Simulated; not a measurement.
# AlCu3: the cost of one run

Method: DFT PBE, scalar-relativistic, plane waves, PAW.

3 further runs of the same task are left out: 3 set aside as unsound or not needed.

### Step 1. Starting point

The structure is cubic, space group Fm-3m (No. 225). Conventional cell: a = 5.856 Å, b = 5.856 Å, c = 5.856 Å, α = 90.00°, β = 90.00°, γ = 90.00°. Around Al (site symmetry m-3m) lie 8 Cu at 2.54 Å. Cu (site symmetry m-3m) is surrounded by 8 Cu at 2.54 Å. Cu (site symmetry -43m) has 4 Al at 2.54 Å and 4 Cu at 2.54 Å as nearest neighbours.

As a file:

```cif
data_structure
_symmetry_space_group_name_H-M 'P 1'
_symmetry_Int_Tables_number 1
_cell_length_a 4.1405
_cell_length_b 4.1405
_cell_length_c 4.1405
_cell_angle_alpha 60.000
_cell_angle_beta 60.000
_cell_angle_gamma 60.000
_cell_volume 50.19
loop_
_atom_site_label
_atom_site_type_symbol
_atom_site_fract_x
_atom_site_fract_y
_atom_site_fract_z
_atom_site_occupancy
Al1 Al 0.00000 0.00000 0.00000 1
Cu1 Cu 0.50000 0.50000 0.50000 1
Cu2 Cu 0.25000 0.25000 0.25000 1
Cu3 Cu 0.75000 0.75000 0.75000 1
```

It goes back to an entry of the Materials Project, which need not be the stable form.

This cell was relaxed beforehand with the same method: volume 12.55 Å³/atom, gap on the mesh none (metal).

### Step 2. The reference run

Input file input.yaml:

```yaml
crystal:
  lattice:
    - [0.0, 2.9278066219, 2.9278066219]
    - [2.9278066219, 0.0, 2.9278066219]
    - [2.9278066219, 2.9278066219, 0.0]
  atoms:
    - { symbol: Al, position: [0.0, 0.0, 0.0] }
    - { symbol: Cu, position: [0.5, 0.5, 0.5] }
    - { symbol: Cu, position: [0.25, 0.25, 0.25] }
    - { symbol: Cu, position: [0.75, 0.75, 0.75] }
basis:
  ecutwfc: 420
kpoints:
  mp_grid: { grid: [12, 12, 12] }
hamiltonian:
  xc: pbe
scf:
  occupations: { method: fermi_dirac, width: 0.15 }
output:
  eigenvalues: true
phonons:
  method: dfpt
```

This input was run earlier.

### Step 3. The same with finite displacements of 0.003 Å in the cell itself

Input file input.yaml:

```yaml
crystal:
  lattice:
    - [0.0, 2.9278066219, 2.9278066219]
    - [2.9278066219, 0.0, 2.9278066219]
    - [2.9278066219, 2.9278066219, 0.0]
  atoms:
    - { symbol: Al, position: [0.0, 0.0, 0.0] }
    - { symbol: Cu, position: [0.5, 0.5, 0.5] }
    - { symbol: Cu, position: [0.25, 0.25, 0.25] }
    - { symbol: Cu, position: [0.75, 0.75, 0.75] }
basis:
  ecutwfc: 420
kpoints:
  mp_grid: { grid: [12, 12, 12] }
hamiltonian:
  xc: pbe
scf:
  occupations: { method: fermi_dirac, width: 0.15 }
output:
  eigenvalues: true
phonons:
  method: fd
  amplitude: 0.003
  supercell: [1, 1, 1]
  dielectric: false
```

Command:

```
$ dft run input.yaml --threads 1 --pin off --max-ram 3072MiB --backend cpu --events-out ev --progress --plain --runs-dir out
```

What time and memory should one allow on 1 thread of Arm Neoverse V2, shared host?

About 81 s, with a peak of 0.66 GiB.
